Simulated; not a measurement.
# FeSb2: magnetic states, part 3 of 4

The task, for FeSb2: see how the held total moment moves the results.

DFT PBE, scalar-relativistic, plane waves, PAW.

### 7 Held total moment set to 5 μB

input.yaml

```yaml
crystal:
  lattice:
    - [5.8328, 0.0, 0.0]
    - [0.0, 6.5376, 0.0]
    - [0.0, 0.0, 3.1973]
  atoms:
    - { symbol: Fe, position: [0.0, 0.0, 0.0] }
    - { symbol: Fe, position: [0.5, 0.5, 0.5] }
    - { symbol: Sb, position: [0.1875, 0.3579, 0.0027] }
    - { symbol: Sb, position: [0.8125, 0.6421, 0.0027] }
    - { symbol: Sb, position: [0.3125, 0.8579, 0.5027] }
    - { symbol: Sb, position: [0.6875, 0.1421, 0.5027] }
basis:
  ecutwfc: 420
kpoints:
  mp_grid: { grid: [6, 6, 12] }
hamiltonian:
  xc: pbe
scf:
  occupations: { method: gaussian, width: 0.1 }
  lower_state_search: "off"
output:
  forces: true
  stress: true
  eigenvalues: true
magnetization:
  spin_polarized: true
  initial_magnetization: 5.0
  spin_locking: { lock_magnetization: hard }
```

Launch:

```console
$ dft run input.yaml --threads 1 --pin off --max-ram 2560MiB --backend cpu --events-out ev --progress --plain --runs-dir out
```

The log of the run:

```text
[... 47 lines left out ...]
SCF 1 converged in 15 iterations: F = -34897.922654 eV  dr2 = 1.79e-9
SCF converged after 15 iterations
Stability checked in part: among states of this total moment the steps that led to this state did not find it unstable. No probe was made; neither looks for a lower state of another moment (fixed_total_moment; see scf.lower_state_search)
an eigenvalue changed by more than its tolerance at an iteration that met the thresholds in force, so the SCF went on 2 times, its first undamped step at iteration 13: the last check found none over its tolerance
Magnetization: 5.0000 μB (48.5000 up, 43.5000 down)
Absolute magnetization: 5.2510 μB (∫|ρ↑−ρ↓|, with the PAW one-centre terms)
Spin contamination: 0.1774 ħ² per cell (⟨S²⟩ above its minimum at these occupations)
Per-site moments (μB) at R_I (Å): [(2.3182089163283193, 1.0654038812772693), (2.31820891632832, 1.065403881277269), (0.02820926466112059, 1.0654038812772693), (0.028209264661120646, 1.0654038812772693), (0.028209264661120236, 1.065403881277269), (0.028209264661120986, 1.0654038812772693)]
Free energy (F): -34897.922654 eV
Harris-Foulkes:  -34897.922654 eV  (|F-HF|=1.54e-9)
Internal energy: -34897.898559 eV  (E = F + TS)
E sigma→0 (E₀):  -34897.910607 eV
Entropy (-TS):   -0.024095 eV (-4.016 meV/atom)
Fermi energy:    13.916920 (↑ 14.496575, ↓ 13.337265) eV
--- Per-component energies (eV) ---
  E_band       = -1020.378226
  E_kinetic    = 1538.243265
  E_local      = -11014.216836  (includes V_loc(G=0)·N_el)
  E_nonlocal   = 1896.920514
  E_hartree    = 4920.590443
  E_xc         = -792.448272
  E_vxc        = -692.859666  (∫ρ·V_xc dr)
  E_paw        = -21042.660811  (= ΣΔE_a)
  E_vpaw       = -2589.650003  (= ΣTr[D̂ρ^β])
  E_aug_tail   = 0.001652  (compensation charges beyond the density's cutoff)
  E_ewald      = -10404.328513
  E_smearing   = -0.024095  (= −TS)
  E_closure    = 0.000000  (closes the sum)
  Σ components = -34897.922654   (vs F -34897.922654, Δ=0.00e0)
--- Forces (eV/Å), atoms counted from 1 ---
  atom   1  Fe     0.00000000    -0.00000000     0.04434238
  atom   2  Fe    -0.00000000     0.00000000     0.04434238
  atom   3  Sb     0.32190841    -0.05894212    -0.02217121
  atom   4  Sb    -0.32190841     0.05894212    -0.02217121
  atom   5  Sb    -0.32190841    -0.05894212    -0.02217121
  atom   6  Sb     0.32190841     0.05894212    -0.02217121
  max |Σ_I F_I| component: 7.01e-8 eV/Å
--- Stress (GPa, compression-positive) ---
        8.267301      -0.000000       0.000000
       -0.000000      11.128625      -0.000000
        0.000000      -0.000000       6.691172
  P = ⅓ Tr σ = 8.6957 GPa (86.957 kbar)
--- Band table (eV; the first three rows and the last of 224) ---
  k-point 0 ↑: bands = ["-74.5289", "-74.5289", "-40.7925", "-40.7923", "-40.6285", "-40.6284", "-40.3834", "-40.3833", "-15.2276", "-15.2194", "-15.1184", "-15.1180", "-15.1144", "-15.0995", "-15.0678", "-15.0625", "-15.0622", "-15.0557", "-15.0548", "-15.0545", "-15.0199", "-15.0196", "-15.0176", "-15.0129", "-15.0023", "-14.9980", "-14.9897", "-14.9707", "0.9293", "3.5465", "4.0374", "4.4622", "7.5085", "8.5031", "9.8207", "9.8957", "10.5270", "10.5891", "10.9261", "11.3083", "11.3654", "11.3683", "11.5388", "11.5742", "11.6485", "11.6847", "13.3634", "15.5530", "17.0172", "17.3555", "17.9412", "18.3098", "19.1180", "19.2796", "19.6181", "20.4325", "21.0208", "22.6022", "22.7532"]
  k-point 1 ↑: bands = ["-74.5289", "-74.5288", "-40.7924", "-40.7923", "-40.6295", "-40.6295", "-40.3833", "-40.3832", "-15.2224", "-15.2145", "-15.1207", "-15.1105", "-15.1063", "-15.1029", "-15.0676", "-15.0647", "-15.0584", "-15.0572", "-15.0543", "-15.0514", "-15.0229", "-15.0225", "-15.0164", "-15.0156", "-15.0063", "-14.9971", "-14.9886", "-14.9707", "1.0312", "3.6327", "4.1253", "4.5437", "7.6212", "8.5820", "9.8233", "9.9580", "10.5626", "10.5743", "10.9048", "11.3454", "11.3733", "11.4057", "11.5273", "11.5840", "11.6405", "11.6821", "13.3381", "14.7474", "16.8106", "17.2396", "17.6958", "18.0352", "18.3666", "18.5165", "19.2826", "20.6672", "21.4900", "22.3621", "22.9518"]
  k-point 2 ↑: bands = ["-74.5287", "-74.5287", "-40.7922", "-40.7920", "-40.6324", "-40.6323", "-40.3830", "-40.3829", "-15.2090", "-15.2022", "-15.1278", "-15.1119", "-15.0902", "-15.0848", "-15.0701", "-15.0686", "-15.0586", "-15.0538", "-15.0476", "-15.0419", "-15.0305", "-15.0292", "-15.0228", "-15.0155", "-15.0136", "-14.9965", "-14.9858", "-14.9706", "1.3356", "3.8824", "4.3857", "4.7839", "7.9544", "8.8074", "9.8157", "10.1154", "10.4979", "10.7178", "10.7394", "11.3192", "11.3762", "11.3940", "11.6081", "11.6379", "11.6497", "11.7136", "12.9933", "13.7231", "15.6042", "16.1776", "16.7299", "17.2946", "17.8849", "18.2550", "19.4484", "19.5331", "21.4522", "22.3907", "22.4809"]
  k-point 111 ↓: bands = ["-71.9249", "-71.9249", "-38.0807", "-38.0807", "-38.0575", "-38.0575", "-38.0489", "-38.0489", "-15.1465", "-15.1464", "-15.1296", "-15.1294", "-15.0814", "-15.0810", "-15.0583", "-15.0583", "-15.0464", "-15.0464", "-15.0399", "-15.0393", "-14.9914", "-14.9913", "-14.9781", "-14.9779", "-14.9767", "-14.9767", "-14.9705", "-14.9705", "4.6742", "4.6743", "6.0246", "6.0248", "8.4002", "8.4002", "8.5285", "8.5349", "11.6681", "11.6694", "11.7370", "11.7591", "12.8195", "12.8370", "13.1866", "13.1950", "13.8465", "13.8758", "14.6724", "14.6748", "15.8221", "15.8448", "16.6009", "16.6131", "17.1236", "17.1331", "18.9436", "18.9505", "19.1095", "19.1119", "20.0713"]
```

It took 4.5 min on 1 thread of Intel Xeon Platinum 8259CL at 2.50GHz (Skylake/Cascade Lake), shared host; peak memory 1.2 GiB.

Read-out: -5816.3184 eV/atom at zero smearing, pressure 8.70 GPa, largest force 0.328 eV/Å and no gap on the mesh. Site moments in spheres: Fe +2.32 (×2) μB; cell moment 5.00 μB.

### 8 Held total moment set to 6.25 μB

Changes to input.yaml since step 7:

```diff
@@ -27,3 +27,3 @@
   spin_polarized: true
-  initial_magnetization: 5.0
+  initial_magnetization: 6.25
   spin_locking: { lock_magnetization: hard }
```

Launch:

```console
$ dft run input.yaml --threads 1 --pin off --max-ram 2560MiB --backend cpu --events-out ev --progress --plain --runs-dir out
```

The log of the run:

```text
Warning: output.stress: scf.convergence.dr2_threshold = 1e-7 eV (the SCF's general default) is looser than the 6e-10 eV advised for a printed stress (1e-10 eV for each atom of the cell: 6). What an SCF threshold leaves in a stress goes as its square root, and in the free energy as the threshold itself, and one threshold admits the most on a small cell: of the crystals measured, under no hybrid functional and no lock of the moments, on runs that ended without the residual-converged pass, on stresses that held no estimate of that error, the worst erred by over 100 MPa in a component at 1e-7 eV an atom and by under 5 at 1e-10. Set scf.convergence.dr2_threshold to 6e-10 eV or tighter. The threshold is an SCF's pass mark: one that does not reach it within its budget of iterations ends unconverged, or closes short of it on a stop that the run arms, and scf.convergence.dr2_threshold's page says what that costs each kind of run
Warning: RAYON_NUM_THREADS=1 ignored (pool sized by the plan → 1); use --threads N
Engine: dft, x86_64-unknown-linux-gnu
Pseudopotentials: kind: paw
Pseudopotential: Fe, paw, valence charge 16, recommended cutoff 420 eV (normal), Fe.paw
Pseudopotential: Sb, paw, valence charge 15, recommended cutoff 420 eV (normal), Sb.paw
Functional definition: PBE
  parameter kappa = 0.804
  parameter beta = 0.06672455060314922
  exchange = pbe_x(kappa = kappa, mu = beta*pi^2/3)
  correlation = pbe_c(beta = beta)
Crystal: 6 atoms, lattice volume = 121.921 Å³
Basis set: ecut = 420 eV, 2389 PW (Γ), exchange–correlation on 80×90×48 points (8 copies of the dense FFT grid, shifted against one another)
Bands: 59, of which v1, the nominal top of the filled ones, is band 46 counted from 1 (45 counted from 0)
Symmetry: 4 space group operations
Space group: Pnn2 (ITA 34), of the structure as read, at distance tolerance 5.0e-5 Å
Magnetic group: BNS 34.156 (UNI 254), of the structure as read, at distance tolerance 5.0e-5 Å
k-points: 112 of 432 (time reversal used)
Non-local potential: Fe, projectors of the file, l = 0: 3, l = 1: 2, l = 2: 3, l = 3: 1
Non-local potential: Sb, projectors of the file, l = 0: 2, l = 1: 2, l = 2: 2, l = 3: 2
PAW form: soft (Blöchl's): semilocal exchange-correlation on the pseudo side does not see the compensation charge
PAW one-centre angular grid: Fe, 590 points (default); XC on 64 Gauss nodes
PAW one-centre angular grid: Sb, 590 points (default); XC on 64 Gauss nodes
Initial density: superposition of atomic densities (chi_scale 0.1, normalization cell)
Starting moments: Σ|m| = 6.25 μB on 6 of 6 sites
Initial wavefunctions: pseudopotential atomic-orbital guess
Functional: x = pbe(κ = 0.804, μ = 0.2195149727645171), c = pbe(β = 0.06672455060314922)
SCF iter   1: F=—  HF=-34899.520727 eV  |F-HF|=—  |Δ(HF+E_count)|=         —  Δρ=1.17e-1 (↑1.17e-1 ↓7.24e-2)  dr2=4.35e1  dr2_m=3.73e0  M=6.250 μB ∫|m|=6.250 μB  β_m=0.30  ethr=3.10e-3  ⟨swp⟩=8.1  Hψ=53103  notcnv=0  defer=58
preconditioner: auto → Kerker (q_TF=auto, 2.603 Å⁻¹)  [metal: Δε(μ)=0.001 eV  Ē_g=20.794 eV  σ=0.100 eV  W_gap=0.01  n_scr=38 (ndim 8)  ℏωp=29.3 eV  f_vac=0.000  D(μ)=6.80/eV (n_scr^D=72)]
spin=Collinear: Kerker preconditioning applied to the charge; magnetization (m = ρ↑ − ρ↓) channel mixes plain (no charge-response kernel on spin).
SCF iter   2: F=—  HF=-34897.700542 eV  |F-HF|=—  |Δ(HF+E_count)|=    1.82e0  Δρ=1.24e-1 (↑4.46e-2 ↓1.24e-1)  dr2=1.22e1  dr2_m=5.43e0  M=6.250 μB ∫|m|=6.250 μB  β_m=0.27  ethr=3.10e-3  ⟨swp⟩=3.4  Hψ=29346  notcnv=0  defer=1065
SCF iter   3: F=—  HF=-34896.631278 eV  |F-HF|=—  |Δ(HF+E_count)|=    1.07e0  Δρ=5.43e-2 (↑5.38e-2 ↓5.43e-2)  dr2=1.93e0  dr2_m=3.06e0  M=6.250 μB ∫|m|=6.250 μB  β_m=0.06  ethr=3.10e-3  ⟨swp⟩=2.2  Hψ=27051  notcnv=0  defer=1089
SCF iter   4: F=—  HF=-34896.684927 eV  |F-HF|=—  |Δ(HF+E_count)|=   5.36e-2  Δρ=5.30e-2 (↑4.55e-2 ↓5.30e-2)  dr2=1.22e0  dr2_m=2.54e0  M=6.250 μB ∫|m|=6.250 μB  β_m=0.25  ethr=2.10e-3  ⟨swp⟩=1.4  Hψ=13917  notcnv=0  defer=1089
SCF iter   5: F=—  HF=-34897.006048 eV  |F-HF|=—  |Δ(HF+E_count)|=   3.21e-1  Δρ=2.90e-2 (↑1.85e-2 ↓2.90e-2)  dr2=2.60e-1  dr2_m=5.71e-1  M=6.250 μB ∫|m|=6.261 μB  β_m=0.40  ethr=1.33e-3  ⟨swp⟩=2.0  Hψ=16520  notcnv=0  defer=1089
SCF iter   6: F=—  HF=-34897.078689 eV  |F-HF|=—  |Δ(HF+E_count)|=   7.26e-2  Δρ=4.53e-3 (↑2.12e-3 ↓4.53e-3)  dr2=2.57e-2  dr2_m=7.01e-3  M=6.250 μB ∫|m|=6.317 μB  β_m=0.68  ethr=2.83e-4  ⟨swp⟩=2.6  Hψ=28016  notcnv=0  defer=1062
SCF iter   7: F=—  HF=-34897.082535 eV  |F-HF|=—  |Δ(HF+E_count)|=   3.85e-3  Δρ=1.98e-3 (↑6.78e-4 ↓1.98e-3)  dr2=2.87e-3  dr2_m=1.40e-3  M=6.250 μB ∫|m|=6.299 μB  β_m=0.74  ethr=2.79e-5  ⟨swp⟩=2.0  Hψ=19056  notcnv=0  defer=1062
SCF iter   8: F=—  HF=-34897.083501 eV  |F-HF|=—  |Δ(HF+E_count)|=   9.67e-4  Δρ=9.21e-4 (↑9.21e-4 ↓6.73e-4)  dr2=1.71e-3  dr2_m=3.90e-4  M=6.250 μB ∫|m|=6.298 μB  β_m=0.87  ethr=3.12e-6  ⟨swp⟩=2.0  Hψ=15733  notcnv=0  defer=1062
SCF iter   9: F=—  HF=-34897.083782 eV  |F-HF|=—  |Δ(HF+E_count)|=   2.80e-4  Δρ=2.06e-4 (↑5.48e-5 ↓2.06e-4)  dr2=3.33e-5  dr2_m=1.11e-5  M=6.250 μB ∫|m|=6.302 μB  β_m=0.94  ethr=1.85e-6  ⟨swp⟩=2.0  Hψ=15220  notcnv=0  defer=1062
SCF iter  10: F=—  HF=-34897.083804 eV  |F-HF|=—  |Δ(HF+E_count)|=   2.27e-5  Δρ=4.53e-5 (↑1.86e-5 ↓4.53e-5)  dr2=2.91e-6  dr2_m=4.65e-7  M=6.250 μB ∫|m|=6.302 μB  β_m=0.97  ethr=3.62e-8  ⟨swp⟩=2.0  Hψ=22626  notcnv=0  defer=1062
SCF iter  11: F=—  HF=-34897.083806 eV  |F-HF|=—  |Δ(HF+E_count)|=   1.52e-6  Δρ=3.13e-5 (↑1.35e-5 ↓3.13e-5)  dr2=2.17e-6  dr2_m=1.11e-7  M=6.250 μB ∫|m|=6.302 μB  β_m=0.98  ethr=3.16e-9  ⟨swp⟩=2.0  Hψ=22441  notcnv=0  defer=1062
SCF iter  12: F=-34897.083806 eV  HF=-34897.083806 eV  |F-HF|=2.55e-8  |Δ(HF+E_count)|=   1.68e-7  Δρ=5.00e-6 (↑3.32e-6 ↓5.00e-6)  dr2=6.13e-8  dr2_m=6.09e-9  M=6.250 μB ∫|m|=6.302 μB  ethr=1.09e-10  ⟨swp⟩=10.6  Hψ=58169  notcnv=0
SCF 1 converged in 12 iterations: F = -34897.083806 eV  dr2 = 6.13e-8
SCF converged after 12 iterations
Stability checked in part: among states of this total moment the steps that led to this state did not find it unstable. No probe was made; neither looks for a lower state of another moment (fixed_total_moment; see scf.lower_state_search)
Magnetization: 6.2500 μB (49.1250 up, 42.8750 down)
Absolute magnetization: 6.3039 μB (∫|ρ↑−ρ↓|, with the PAW one-centre terms)
Spin contamination: 0.1403 ħ² per cell (⟨S²⟩ above its minimum at these occupations)
Per-site moments (μB) at R_I (Å): [(2.645880960789921, 1.0654038812772693), (2.6458809607899223, 1.065403881277269), (0.07916570319408886, 1.0654038812772693), (0.07916570319408918, 1.0654038812772693), (0.07916570319408861, 1.065403881277269), (0.07916570319408953, 1.0654038812772693)]
Free energy (F): -34897.083806 eV
Harris-Foulkes:  -34897.083806 eV  (|F-HF|=2.55e-8)
Internal energy: -34897.052348 eV  (E = F + TS)
E sigma→0 (E₀):  -34897.068077 eV
Entropy (-TS):   -0.031458 eV (-5.243 meV/atom)
Fermi energy:    13.974745 (↑ 14.734562, ↓ 13.214927) eV
--- Per-component energies (eV) ---
  E_band       = -1022.833699
  E_kinetic    = 1537.287847
  E_local      = -11010.872860  (includes V_loc(G=0)·N_el)
  E_nonlocal   = 1899.367091
  E_hartree    = 4917.310195
  E_xc         = -792.474556
  E_vxc        = -692.868866  (∫ρ·V_xc dr)
  E_paw        = -21043.343205  (= ΣΔE_a)
  E_vpaw       = -2590.370148  (= ΣTr[D̂ρ^β])
  E_aug_tail   = 0.001654  (compensation charges beyond the density's cutoff)
  E_ewald      = -10404.328513
  E_smearing   = -0.031458  (= −TS)
  E_closure    = -0.000000  (closes the sum)
  Σ components = -34897.083806   (vs F -34897.083806, Δ=0.00e0)
--- Forces (eV/Å), atoms counted from 1 ---
  atom   1  Fe     0.00000000    -0.00000000     0.04211716
  atom   2  Fe    -0.00000000     0.00000000     0.04211716
  atom   3  Sb     0.10829272    -0.01248203    -0.02105871
  atom   4  Sb    -0.10829272     0.01248203    -0.02105871
  atom   5  Sb    -0.10829272    -0.01248203    -0.02105871
  atom   6  Sb     0.10829272     0.01248203    -0.02105871
  max |Σ_I F_I| component: 5.27e-7 eV/Å
--- Stress (GPa, compression-positive) ---
       11.657579      -0.000000       0.000000
       -0.000000      14.778289      -0.000000
        0.000000      -0.000000       9.698241
  P = ⅓ Tr σ = 12.0447 GPa (120.447 kbar)
--- Band table (eV; the first three rows and the last of 224) ---
  k-point 0 ↑: bands = ["-74.9197", "-74.9197", "-41.2462", "-41.2461", "-40.9488", "-40.9487", "-40.7659", "-40.7658", "-15.1589", "-15.1505", "-15.0476", "-15.0461", "-15.0416", "-15.0290", "-15.0064", "-14.9980", "-14.9936", "-14.9926", "-14.9907", "-14.9848", "-14.9564", "-14.9518", "-14.9512", "-14.9436", "-14.9367", "-14.9336", "-14.9291", "-14.9098", "0.8990", "3.5331", "4.0122", "4.4399", "7.4102", "8.3734", "9.6789", "9.7651", "10.3098", "10.5317", "10.6593", "10.9721", "10.9789", "11.0030", "11.2315", "11.2344", "11.3194", "11.5356", "13.0439", "15.5234", "16.8945", "17.3227", "17.9213", "18.3064", "19.0573", "19.2373", "19.5752", "20.3827", "20.9239", "22.5358", "22.7055"]
  k-point 1 ↑: bands = ["-74.9197", "-74.9196", "-41.2461", "-41.2460", "-40.9498", "-40.9498", "-40.7658", "-40.7657", "-15.1539", "-15.1459", "-15.0504", "-15.0384", "-15.0335", "-15.0324", "-15.0056", "-14.9957", "-14.9940", "-14.9923", "-14.9871", "-14.9867", "-14.9564", "-14.9550", "-14.9528", "-14.9464", "-14.9396", "-14.9339", "-14.9277", "-14.9097", "1.0011", "3.6194", "4.0998", "4.5208", "7.5229", "8.4499", "9.7354", "9.7474", "10.3570", "10.4599", "10.6446", "10.9750", "11.0262", "11.0466", "11.2445", "11.2875", "11.3107", "11.5411", "13.0264", "14.7009", "16.7163", "17.2038", "17.6602", "18.0137", "18.3156", "18.4649", "19.2238", "20.5665", "21.4465", "22.2595", "22.8876"]
  k-point 2 ↑: bands = ["-74.9195", "-74.9195", "-41.2459", "-41.2458", "-40.9527", "-40.9526", "-40.7655", "-40.7654", "-15.1412", "-15.1343", "-15.0575", "-15.0415", "-15.0203", "-15.0125", "-15.0018", "-15.0004", "-14.9919", "-14.9906", "-14.9823", "-14.9770", "-14.9628", "-14.9613", "-14.9538", "-14.9516", "-14.9480", "-14.9342", "-14.9247", "-14.9096", "1.3058", "3.8694", "4.3592", "4.7593", "7.8558", "8.6684", "9.6930", "9.8771", "10.3306", "10.4975", "10.5168", "10.9755", "10.9931", "11.0448", "11.2749", "11.4166", "11.5156", "11.5347", "12.7842", "13.5412", "15.5665", "16.1138", "16.6603", "17.1916", "17.8424", "18.2286", "19.3424", "19.4659", "21.3771", "22.3251", "22.4176"]
  k-point 111 ↓: bands = ["-71.9507", "-71.9507", "-38.1403", "-38.1402", "-38.0716", "-38.0716", "-38.0613", "-38.0613", "-15.0635", "-15.0635", "-15.0419", "-15.0417", "-14.9961", "-14.9958", "-14.9753", "-14.9753", "-14.9621", "-14.9621", "-14.9574", "-14.9569", "-14.9128", "-14.9127", "-14.8953", "-14.8953", "-14.8920", "-14.8920", "-14.8864", "-14.8862", "4.7564", "4.7565", "6.0820", "6.0823", "8.4902", "8.4903", "8.5766", "8.5835", "11.6922", "11.6932", "11.7079", "11.7305", "12.8617", "12.8795", "13.2106", "13.2189", "13.8812", "13.9104", "14.6256", "14.6278", "15.8605", "15.8837", "16.6345", "16.6469", "17.1576", "17.1666", "19.0377", "19.0445", "19.1508", "19.1530", "20.1142"]
```

It took 3.5 min on 1 thread of Intel Xeon Platinum 8259CL at 2.50GHz (Skylake/Cascade Lake), shared host; peak memory 1.2 GiB.

Read-out: -5816.1780 eV/atom at zero smearing, pressure 12.04 GPa, largest force 0.111 eV/Å and no gap on the mesh. Site moments in spheres: Fe +2.65 (×2), Sb +0.08 (×4) μB; cell moment 6.25 μB.

(Continued in part 4 of 4.)
